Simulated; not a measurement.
# Li4NCl: a trial structure relaxed

Aim: relax Li4NCl from this start, structure listed in a database for this formula (R-3m, No. 166), and see where it ends.

Program: an electronic-structure code. Level of theory: DFT PBE, scalar-relativistic, plane waves, PAW. These are calculated values, not measurements.

## Step 1: Starting point

It takes space group R-3m (No. 166, trigonal). The conventional cell has a = 3.621 Å, b = 3.621 Å, c = 19.577 Å, α = 90.00°, β = 90.00°, γ = 120.00°. Around Li (site symmetry 3m) lie 1 N at 1.91 Å and 3 Cl at 2.49 Å. Li (site symmetry 3m) has 3 N at 2.10 Å and 3 Li at 2.14 Å in its first shell of neighbours. N (site symmetry -3m) has 8 Li at 1.91 to 2.10 Å in its first shell of neighbours. Cl (site symmetry -3m) has 6 Li at 2.49 Å in its first shell of neighbours.

Coordinates:

```xyz
6
Lattice="1.8106 1.0454 6.5256 -1.8106 1.0454 6.5256 0.0000 -2.0908 6.5256" Properties=species:S:1:pos:R:3 pbc="T T T"
Li    0.0000    0.0000   17.6686
Li    0.0000    0.0000    1.9084
Li    0.0000    0.0000   12.8336
Li    0.0000    0.0000    6.7434
N     0.0000    0.0000    0.0000
Cl    0.0000    0.0000    9.7885
```

## Step 2: Probe: one point at the start

input.yaml reads:

```yaml
crystal:
  lattice:
    - [1.8106431155, 1.0453752901, 6.5256413526]
    - [-1.8106431155, 1.0453752901, 6.5256413526]
    - [0.0, -2.0907505803, 6.5256413526]
  atoms:
    - { symbol: Li, position: [0.9025201, 0.9025201, 0.9025201] }
    - { symbol: Li, position: [0.0974799, 0.0974799, 0.0974799] }
    - { symbol: Li, position: [0.65554547, 0.65554547, 0.65554547] }
    - { symbol: Li, position: [0.34445453, 0.34445453, 0.34445453] }
    - { symbol: "N", position: [0.0, 0.0, 0.0] }
    - { symbol: Cl, position: [0.5, 0.5, 0.5] }
basis:
  ecutwfc: 420
kpoints:
  mp_grid: { grid: [6, 6, 6] }
hamiltonian:
  xc: pbe
scf:
  occupations: { method: gaussian, width: 0.1 }
  lower_state_search: "off"
output:
  forces: true
  stress: true
  eigenvalues: true
```

The run is started by

```
$ dft run input.yaml --threads 1 --pin off --max-ram 2560MiB --backend cpu --events-out ev --progress --plain --runs-dir out
```

The program printed, cut to the lines that bear on the results:

```text
Warning: RAYON_NUM_THREADS=1 ignored (pool sized by the plan → 1); use --threads N
[...]
Pseudopotentials: kind: paw
Pseudopotential: Li, paw, valence charge 3, recommended cutoff 420 eV (normal), Li.paw
Pseudopotential: N, paw, valence charge 5, recommended cutoff 420 eV (normal), N.paw
Pseudopotential: Cl, paw, valence charge 7, recommended cutoff 420 eV (normal), Cl.paw
Functional definition: PBE
[...]
Crystal: 6 atoms, lattice volume = 74.110 Å³
Basis set: ecut = 420 eV, 1437 PW (Γ), FFT grids on a1−a3, a2−a3, a3, exchange–correlation on 50×50×96 points (8 copies of the dense FFT grid, shifted against one another)
Bands: 18, of which v1, the nominal top of the filled ones, is band 12 counted from 1 (11 counted from 0)
Symmetry: 12 space group operations
Space group: R-3m (ITA 166), of the structure as read, at distance tolerance 4.2e-5 Å
k-points: 32 of 216
[...]
SCF iter   1: F=—  HF=-2287.502133 eV  |F-HF|=—  |Δ(HF+E_count)|=         —  Δρ=1.13e-3  dr2=2.18e-3  ethr=1.77e-3  ⟨swp⟩=5.7  Hψ=2908  notcnv=0
[...]
SCF iter   6: F=-2287.501349 eV  HF=-2287.501349 eV  |F-HF|=1.04e-8  |Δ(HF+E_count)|=   4.24e-8  Δρ=4.07e-6  dr2=1.39e-8  ethr=4.17e-10  ⟨swp⟩=5.7  Hψ=1841  notcnv=0
[...]
SCF converged after 6 iterations
Free energy (F): -2287.501349 eV
[...]
E sigma→0 (E₀):  -2287.501349 eV
Fermi energy:    5.057027 eV
[...]
--- Forces (eV/Å), atoms counted from 1 ---
  atom   1  Li     0.00000000    -0.00000000     0.07792882
  atom   2  Li     0.00000000     0.00000000    -0.07792882
  atom   3  Li     0.00000000     0.00000000    -0.01263319
  atom   4  Li     0.00000000    -0.00000000     0.01263319
  atom   5  N      0.00000000     0.00000000    -0.00000000
  atom   6  Cl    -0.00000000    -0.00000000     0.00000000
[...]
--- Stress (GPa, compression-positive) ---
        1.227576       0.000000       0.000000
        0.000000       1.227576       0.000000
       -0.000000       0.000000       1.147305
  P = ⅓ Tr σ = 1.2008 GPa (12.008 kbar)
--- Band table (eV; the first three rows and the last of 32) ---
  k-point 0: bands = ["-41.4321", "-41.4278", "-40.2881", "-39.9903", "-13.0101", "-7.3117", "-1.6792", "-0.0466", "-0.0466", "2.6255", "4.1511", "4.1511", "6.1629", "8.3137", "9.9245", "10.6813", "10.6813"]
[...]
```

Wall time 2.3 s (1 thread of Arm Neoverse V1, shared host); peak memory 0.33 GiB.

The probe gives pressure 1.2 GPa, largest force 0.08 eV/Å, gap on this mesh 1.81 eV. By this gap the next run takes a mesh of 12×12×12 and a smearing of 0.02 eV.

(Continued in part 2 of 2.)
